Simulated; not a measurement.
**InH2+ (singlet): r2SCAN0, wB97M-V, B2PLYP, RKS PBE0, RPA-PBE over a scan of the angle H2–In1–H3, def2-TZVPP**

Aim: run InH2+ (singlet) with these functionals over a scan of the angle H2–In1–H3, and hold them against the top wave-function level at the same points.

The runs use an electronic-structure code, Gaussian basis; def2-TZVPP, all electrons in the functionals, frozen cores in the correlation of double hybrids and RPA.

To be run: r2SCAN0, wB97M-V, B2PLYP, RKS PBE0, RPA-PBE, at 71.0°; 90.4°; 105.7°; 123.4°; 140.3°; 155.8°; 180.0° (not every functional at every point).

18 further runs of the same task are left out: 6 for a known fault of the program, 9 that didn't finish, 3 set aside as unsound or not needed.

### Step 1. The geometry

The geometry derives from a PBE0/def2-TZVP stationary point (not a proven minimum). One angle is set to the value named; bond lengths are kept. No spin-orbit coupling is included. Elements past krypton take def2 core potentials.

3 atoms, charge 1, spin multiplicity 1.

Atoms are counted from 1 here; the program's logs count them from 0.

Bond lengths: In1–H2 1.665 Å, In1–H3 1.665 Å. Angles: H2–In1–H3 180.0°.

No dispersion term is added; wB97M-V holds VV10 nonlocal correlation.

The geometry shown and the zero of energy belong to the point 180.0°. The yardstick, FCI, and other wave-function levels (R restricted, U unrestricted, valence and pair active spaces) come from earlier runs.

### Step 2. r2SCAN0, 71.0°

in.yaml reads:

```yaml
crystal:
  periodic: [false, false, false]
  atoms:
    - {symbol: In, position_ang: [-0.023394, 0.000000, 0.000000]}
    - {symbol: H, position_ang: [1.332434, 0.000000, -0.967103]}
    - {symbol: H, position_ang: [1.332434, 0.000000, 0.967103]}
basis:
  gaussian: {orbitals: def2-TZVPP}
total_charge: 1
magnetization: {spin_polarized: true, initial_magnetization: 0}
hamiltonian: {xc: {name: r2SCAN0}}
```

The run is started by

```console
$ dft run in.yaml --threads 1 --pin off --events-out ev --progress --plain --max-ram 2393MiB
```

The log of the run, shortened:

```text
Functional definition: r2SCAN0
  name "r2SCAN0"
  cite "Bursch, Neugebauer, Ehlert & Grimme, J. Chem. Phys. 156, 134105 (2022) doi:10.1063/5.0086040"
  cite "Furness, Kaplan, Ning, Perdew & Sun, J. Phys. Chem. Lett. 11, 8208 (2020) doi:10.1021/acs.jpclett.0c02405"
  cite "Furness, Kaplan, Ning, Perdew & Sun, J. Phys. Chem. Lett. 11, 9248 (2020) doi:10.1021/acs.jpclett.0c03077"
  parent r2scan
[...]
599 factors; their error is unknown
[...]
mean field -5195.94392556 eV, -190.9474173269 hartree, gradient 2.2e-5 eV, S^2 0.849089; 6 other end points of the search recorded, 0 dependent functions left out
reference -5195.94393454 eV, -190.9474176572 hartree; 11, 11 occupied and 67, 67 virtual orbitals, 599 factors
Total energy: -5195.94393454 eV, -190.9474176572 hartree
```

It took 3.3 s on 1 thread of AMD EPYC 9R45, shared host.

From the report: ⟨S²⟩ of the determinant 0.849 (pure singlet: 0.00). The determinant is far from a pure spin state, so its energy mixes those of several spin states (harmless only where they are near-degenerate, as at dissociation).

### Step 3. r2SCAN0, 90.4°

in.yaml reads:

```yaml
crystal:
  periodic: [false, false, false]
  atoms:
    - {symbol: In, position_ang: [-0.020248, 0.000000, 0.000000]}
    - {symbol: H, position_ang: [1.153250, 0.000000, -1.181719]}
    - {symbol: H, position_ang: [1.153250, 0.000000, 1.181719]}
basis:
  gaussian: {orbitals: def2-TZVPP}
total_charge: 1
magnetization: {spin_polarized: true, initial_magnetization: 0}
hamiltonian: {xc: {name: r2SCAN0}}
```

Launched as before.

The log of the run, shortened:

```text
Functional definition: r2SCAN0
  name "r2SCAN0"
  cite "Bursch, Neugebauer, Ehlert & Grimme, J. Chem. Phys. 156, 134105 (2022) doi:10.1063/5.0086040"
  cite "Furness, Kaplan, Ning, Perdew & Sun, J. Phys. Chem. Lett. 11, 8208 (2020) doi:10.1021/acs.jpclett.0c02405"
  cite "Furness, Kaplan, Ning, Perdew & Sun, J. Phys. Chem. Lett. 11, 9248 (2020) doi:10.1021/acs.jpclett.0c03077"
  parent r2scan
[...]
599 factors; their error is unknown
[...]
mean field -5196.75668645 eV, -190.9772857387 hartree, gradient 2.1e-5 eV, S^2 0.282442; 4 other end points of the search recorded, 0 dependent functions left out
reference -5196.75669564 eV, -190.9772860766 hartree; 11, 11 occupied and 67, 67 virtual orbitals, 599 factors
Total energy: -5196.75669564 eV, -190.9772860766 hartree
```

Wall time 3.6 s (1 thread of AMD EPYC 9R45, shared host).

From the report: ⟨S²⟩ of the determinant 0.282 (pure singlet: 0.00).

### Step 4. r2SCAN0, 105.7°

in.yaml reads:

```yaml
crystal:
  periodic: [false, false, false]
  atoms:
    - {symbol: In, position_ang: [-0.017353, 0.000000, 0.000000]}
    - {symbol: H, position_ang: [0.988388, 0.000000, -1.327419]}
    - {symbol: H, position_ang: [0.988388, 0.000000, 1.327419]}
basis:
  gaussian: {orbitals: def2-TZVPP}
total_charge: 1
hamiltonian: {xc: {name: r2SCAN0}}
```

The command is unchanged.

The log of the run, shortened:

```text
Functional definition: r2SCAN0
  name "r2SCAN0"
  cite "Bursch, Neugebauer, Ehlert & Grimme, J. Chem. Phys. 156, 134105 (2022) doi:10.1063/5.0086040"
  cite "Furness, Kaplan, Ning, Perdew & Sun, J. Phys. Chem. Lett. 11, 8208 (2020) doi:10.1021/acs.jpclett.0c02405"
  cite "Furness, Kaplan, Ning, Perdew & Sun, J. Phys. Chem. Lett. 11, 9248 (2020) doi:10.1021/acs.jpclett.0c03077"
  parent r2scan
[...]
599 factors; their error is unknown
[...]
mean field -5197.45424440 eV, -191.0029205205 hartree, gradient 2.0e-5 eV, S^2 0.000000; 0 other end points of the search recorded, 0 dependent functions left out
reference -5197.45425232 eV, -191.0029208119 hartree; 11, 11 occupied and 67, 67 virtual orbitals, 599 factors
Total energy: -5197.45425232 eV, -191.0029208119 hartree
```

Run time: 0.6 s. Hardware: 1 thread of AMD EPYC 9R45, shared host.

### Step 5. r2SCAN0, 123.4°

in.yaml reads:

```yaml
crystal:
  periodic: [false, false, false]
  atoms:
    - {symbol: In, position_ang: [-0.013623, 0.000000, 0.000000]}
    - {symbol: H, position_ang: [0.775923, 0.000000, -1.466347]}
    - {symbol: H, position_ang: [0.775923, 0.000000, 1.466347]}
basis:
  gaussian: {orbitals: def2-TZVPP}
total_charge: 1
hamiltonian: {xc: {name: r2SCAN0}}
```

The command is unchanged.

The log of the run, shortened:

```text
Functional definition: r2SCAN0
  name "r2SCAN0"
  cite "Bursch, Neugebauer, Ehlert & Grimme, J. Chem. Phys. 156, 134105 (2022) doi:10.1063/5.0086040"
  cite "Furness, Kaplan, Ning, Perdew & Sun, J. Phys. Chem. Lett. 11, 8208 (2020) doi:10.1021/acs.jpclett.0c02405"
  cite "Furness, Kaplan, Ning, Perdew & Sun, J. Phys. Chem. Lett. 11, 9248 (2020) doi:10.1021/acs.jpclett.0c03077"
  parent r2scan
[...]
599 factors; their error is unknown
[...]
mean field -5198.10656099 eV, -191.0268927131 hartree, gradient 1.5e-5 eV, S^2 0.000000; 0 other end points of the search recorded, 0 dependent functions left out
reference -5198.10656865 eV, -191.0268929947 hartree; 11, 11 occupied and 67, 67 virtual orbitals, 599 factors
Total energy: -5198.10656865 eV, -191.0268929947 hartree
```

Wall time 0.69 s (1 thread of AMD EPYC 9R45, shared host).

### Step 6. r2SCAN0, 140.3°

in.yaml reads:

```yaml
crystal:
  periodic: [false, false, false]
  atoms:
    - {symbol: In, position_ang: [-0.009757, 0.000000, 0.000000]}
    - {symbol: H, position_ang: [0.555744, 0.000000, -1.566450]}
    - {symbol: H, position_ang: [0.555744, 0.000000, 1.566450]}
basis:
  gaussian: {orbitals: def2-TZVPP}
total_charge: 1
hamiltonian: {xc: {name: r2SCAN0}}
```

Same command.

The log of the run, shortened:

```text
Functional definition: r2SCAN0
  name "r2SCAN0"
  cite "Bursch, Neugebauer, Ehlert & Grimme, J. Chem. Phys. 156, 134105 (2022) doi:10.1063/5.0086040"
  cite "Furness, Kaplan, Ning, Perdew & Sun, J. Phys. Chem. Lett. 11, 8208 (2020) doi:10.1021/acs.jpclett.0c02405"
  cite "Furness, Kaplan, Ning, Perdew & Sun, J. Phys. Chem. Lett. 11, 9248 (2020) doi:10.1021/acs.jpclett.0c03077"
  parent r2scan
[...]
599 factors; their error is unknown
[...]
mean field -5198.58095866 eV, -191.0443265061 hartree, gradient 3.5e-5 eV, S^2 0.000000; 0 other end points of the search recorded, 0 dependent functions left out
reference -5198.58096604 eV, -191.0443267773 hartree; 11, 11 occupied and 67, 67 virtual orbitals, 599 factors
Total energy: -5198.58096604 eV, -191.0443267773 hartree
```

Run time: 0.57 s. Hardware: 1 thread of AMD EPYC 9R45, shared host.

### Step 7. r2SCAN0, 155.8°

in.yaml reads:

```yaml
crystal:
  periodic: [false, false, false]
  atoms:
    - {symbol: In, position_ang: [-0.006023, 0.000000, 0.000000]}
    - {symbol: H, position_ang: [0.343075, 0.000000, -1.628400]}
    - {symbol: H, position_ang: [0.343075, 0.000000, 1.628400]}
basis:
  gaussian: {orbitals: def2-TZVPP}
total_charge: 1
hamiltonian: {xc: {name: r2SCAN0}}
```

Launched as before.

The log of the run, shortened:

```text
Functional definition: r2SCAN0
  name "r2SCAN0"
  cite "Bursch, Neugebauer, Ehlert & Grimme, J. Chem. Phys. 156, 134105 (2022) doi:10.1063/5.0086040"
  cite "Furness, Kaplan, Ning, Perdew & Sun, J. Phys. Chem. Lett. 11, 8208 (2020) doi:10.1021/acs.jpclett.0c02405"
  cite "Furness, Kaplan, Ning, Perdew & Sun, J. Phys. Chem. Lett. 11, 9248 (2020) doi:10.1021/acs.jpclett.0c03077"
  parent r2scan
[...]
599 factors; their error is unknown
[...]
mean field -5198.88721694 eV, -191.0555812902 hartree, gradient 1.8e-5 eV, S^2 0.000000; 0 other end points of the search recorded, 0 dependent functions left out
reference -5198.88722415 eV, -191.0555815553 hartree; 11, 11 occupied and 67, 67 virtual orbitals, 599 factors
Total energy: -5198.88722415 eV, -191.0555815553 hartree
```

Wall time 0.66 s (1 thread of AMD EPYC 9R45, shared host).

### Step 8. r2SCAN0, 180.0°

in.yaml reads:

```yaml
crystal:
  periodic: [false, false, false]
  atoms:
    - {symbol: In, position_ang: [0.000000, 0.000000, 0.000000]}
    - {symbol: H, position_ang: [0.000000, 0.000000, -1.665400]}
    - {symbol: H, position_ang: [0.000000, 0.000000, 1.665400]}
basis:
  gaussian: {orbitals: def2-TZVPP}
total_charge: 1
hamiltonian: {xc: {name: r2SCAN0}}
```

The command is unchanged.

The log of the run, shortened:

```text
Functional definition: r2SCAN0
  name "r2SCAN0"
  cite "Bursch, Neugebauer, Ehlert & Grimme, J. Chem. Phys. 156, 134105 (2022) doi:10.1063/5.0086040"
  cite "Furness, Kaplan, Ning, Perdew & Sun, J. Phys. Chem. Lett. 11, 8208 (2020) doi:10.1021/acs.jpclett.0c02405"
  cite "Furness, Kaplan, Ning, Perdew & Sun, J. Phys. Chem. Lett. 11, 9248 (2020) doi:10.1021/acs.jpclett.0c03077"
  parent r2scan
[...]
599 factors; their error is unknown
[...]
mean field -5199.07796340 eV, -191.0625910934 hartree, gradient 4.7e-6 eV, S^2 0.000000; 0 other end points of the search recorded, 0 dependent functions left out
reference -5199.07797056 eV, -191.0625913565 hartree; 11, 11 occupied and 67, 67 virtual orbitals, 599 factors
Total energy: -5199.07797056 eV, -191.0625913565 hartree
```

Wall time 0.6 s (1 thread of AMD EPYC 9R45, shared host).

### Step 9. wB97M-V, 71.0°

in.yaml reads:

```yaml
crystal:
  periodic: [false, false, false]
  atoms:
    - {symbol: In, position_ang: [-0.023394, 0.000000, 0.000000]}
    - {symbol: H, position_ang: [1.332434, 0.000000, -0.967103]}
    - {symbol: H, position_ang: [1.332434, 0.000000, 0.967103]}
basis:
  gaussian: {orbitals: def2-TZVPP}
total_charge: 1
magnetization: {spin_polarized: true, initial_magnetization: 0}
hamiltonian: {xc: {name: wB97M-V}}
output: {forces: true, orbitals: {seedname: orbitals}}
```

The command is unchanged.

The log of the run:

```text
Functional definition: wB97M-V
  name "wB97M-V"
  cite "Mardirossian & Head-Gordon, J. Chem. Phys. 144, 214110 (2016) doi:10.1063/1.4952647"
  cite "Becke, J. Chem. Phys. 107, 8554 (1997) doi:10.1063/1.475007"
  cite "Vydrov & Van Voorhis, J. Chem. Phys. 133, 244103 (2010) doi:10.1063/1.3521275"
  # Of w^i u^j: cxij and so on, Table III.
  parameter omega = 0.3/bohr
  parameter cx = 0.15
  parameter cx01 = 1.007
  parameter cx10 = 0.259
  parameter css00 = 0.443
  parameter css04 = -1.437
  parameter css10 = -4.535
  parameter css20 = -3.390
  parameter css43 = 4.278
  parameter cos00 = 1.000
  parameter cos10 = 1.358
  parameter cos20 = 2.924
  parameter cos21 = -8.812
  parameter cos60 = -1.390
  parameter cos61 = 9.142
  parameter b = 6.0
  parameter c = 0.01
  gx(w, u) = 1 - cx + cx01*u + cx10*w
  gss(w, u) = css00 + css04*u^4 + css10*w + css20*w^2 + css43*w^4*u^3
  gos(w, u) = cos00 + cos10*w + (cos20 + cos21*u)*w^2 + (cos60 + cos61*u)*w^6
  exchange = spin_sum(e_x_unif_sr(omega)*gx(b97_w, b97_u_x)) + cx*exact_x_sr(omega) + exact_x_lr(omega)
  correlation = spin_sum(e_c_pw_mod_same_spin*gss(b97_w, b97_u_same))
      + integral(e_c_pw_mod_opposite_spin*gos(b97_w_opposite, b97_u_opposite)) + vv10(b, c)
542 factors; their error is unknown
129 factors; integrals over basis functions are off by at most 6.4e-5 eV
mean field evaluation 1: about -5190.8339 eV, gradient 2.1e1 eV
mean field evaluation 2: about -5191.9293 eV, gradient 1.7e1 eV
mean field evaluation 4: about -5192.9437 eV, gradient 3.1e-1 eV
mean field evaluation 8: about -5192.9724 eV, gradient 1.4e-1 eV
mean field evaluation 16: about -5193.0268 eV, gradient 8.9e-1 eV
mean field evaluation 32: about -5192.9725 eV, gradient 1.4e-1 eV
mean field -5193.11784198 eV, -190.8435606711 hartree, gradient 7.2e-6 eV, S^2 0.629215; 6 other end points of the search recorded, 0 dependent functions left out
the calculation of the forces begins
reference -5193.11788055 eV, -190.8435620886 hartree; 11, 11 occupied and 67, 67 virtual orbitals, 542 factors
Total energy: -5193.11788055 eV, -190.8435620886 hartree
Atom 0 at    -0.023394     0.000000     0.000000 Å, force    -0.737084    -0.000000     0.000000 eV/Å
Atom 1 at     1.332434     0.000000    -0.967103 Å, force     0.368542    -0.000000    -2.443747 eV/Å
Atom 2 at     1.332434     0.000000     0.967103 Å, force     0.368542    -0.000000     2.443746 eV/Å
Dipole moment:    -0.248351     0.000000    -0.000000 e Å
```

Run time: 7.5 s. Hardware: 1 thread of AMD EPYC 9R45, shared host; peak memory 0.26 GiB.

From the report: ⟨S²⟩ of the determinant 0.629 (pure singlet: 0.00). The determinant is far from a pure spin state, so its energy mixes those of several spin states (harmless only where they are near-degenerate, as at dissociation).

### Step 10. wB97M-V, 90.4°

in.yaml reads:

```yaml
crystal:
  periodic: [false, false, false]
  atoms:
    - {symbol: In, position_ang: [-0.020248, 0.000000, 0.000000]}
    - {symbol: H, position_ang: [1.153250, 0.000000, -1.181719]}
    - {symbol: H, position_ang: [1.153250, 0.000000, 1.181719]}
basis:
  gaussian: {orbitals: def2-TZVPP}
total_charge: 1
magnetization: {spin_polarized: true, initial_magnetization: 0}
hamiltonian: {xc: {name: wB97M-V}}
output: {orbitals: {seedname: orbitals}}
```

Launched as before.

The log of the run, shortened:

```text
Functional definition: wB97M-V
  name "wB97M-V"
  cite "Mardirossian & Head-Gordon, J. Chem. Phys. 144, 214110 (2016) doi:10.1063/1.4952647"
  cite "Becke, J. Chem. Phys. 107, 8554 (1997) doi:10.1063/1.475007"
  cite "Vydrov & Van Voorhis, J. Chem. Phys. 133, 244103 (2010) doi:10.1063/1.3521275"
  # Of w^i u^j: cxij and so on, Table III.
[...]
  gx(w, u) = 1 - cx + cx01*u + cx10*w
[...]
      + integral(e_c_pw_mod_opposite_spin*gos(b97_w_opposite, b97_u_opposite)) + vv10(b, c)
542 factors; their error is unknown
129 factors; integrals over basis functions are off by at most 5.2e-5 eV
[...]
mean field -5194.24963962 eV, -190.8851534672 hartree, gradient 7.7e-6 eV, S^2 0.000000; 1 other end points of the search recorded, 0 dependent functions left out
reference -5194.24968052 eV, -190.8851549704 hartree; 11, 11 occupied and 67, 67 virtual orbitals, 542 factors
Total energy: -5194.24968052 eV, -190.8851549704 hartree
```

Run time: 4.4 s. Hardware: 1 thread of AMD EPYC 9R45, shared host; peak memory 0.26 GiB.

From the report: ⟨S²⟩ of the determinant 0.000 (pure singlet: 0.00).

### Step 11. wB97M-V, 105.7°

in.yaml reads:

```yaml
crystal:
  periodic: [false, false, false]
  atoms:
    - {symbol: In, position_ang: [-0.017353, 0.000000, 0.000000]}
    - {symbol: H, position_ang: [0.988388, 0.000000, -1.327419]}
    - {symbol: H, position_ang: [0.988388, 0.000000, 1.327419]}
basis:
  gaussian: {orbitals: def2-TZVPP}
total_charge: 1
hamiltonian: {xc: {name: wB97M-V}}
output: {forces: true, orbitals: {seedname: orbitals}}
```

Same command.

The log of the run, shortened:

```text
Functional definition: wB97M-V
  name "wB97M-V"
  cite "Mardirossian & Head-Gordon, J. Chem. Phys. 144, 214110 (2016) doi:10.1063/1.4952647"
  cite "Becke, J. Chem. Phys. 107, 8554 (1997) doi:10.1063/1.475007"
  cite "Vydrov & Van Voorhis, J. Chem. Phys. 133, 244103 (2010) doi:10.1063/1.3521275"
  # Of w^i u^j: cxij and so on, Table III.
[...]
  gx(w, u) = 1 - cx + cx01*u + cx10*w
[...]
reference -5194.96154991 eV, -190.9113156879 hartree; 11, 11 occupied and 67, 67 virtual orbitals, 542 factors
Total energy: -5194.96154991 eV, -190.9113156879 hartree
Atom 0 at    -0.017353     0.000000     0.000000 Å, force     1.382297    -0.000000    -0.000000 eV/Å
Atom 1 at     0.988388     0.000000    -1.327419 Å, force    -0.691149     0.000000    -1.413433 eV/Å
Atom 2 at     0.988388     0.000000     1.327419 Å, force    -0.691149     0.000000     1.413433 eV/Å
Dipole moment:    -0.362514     0.000000     0.000000 e Å
```

Run time: 1.3 s. Hardware: 1 thread of AMD EPYC 9R45, shared host.

[end of part 1 of 3]
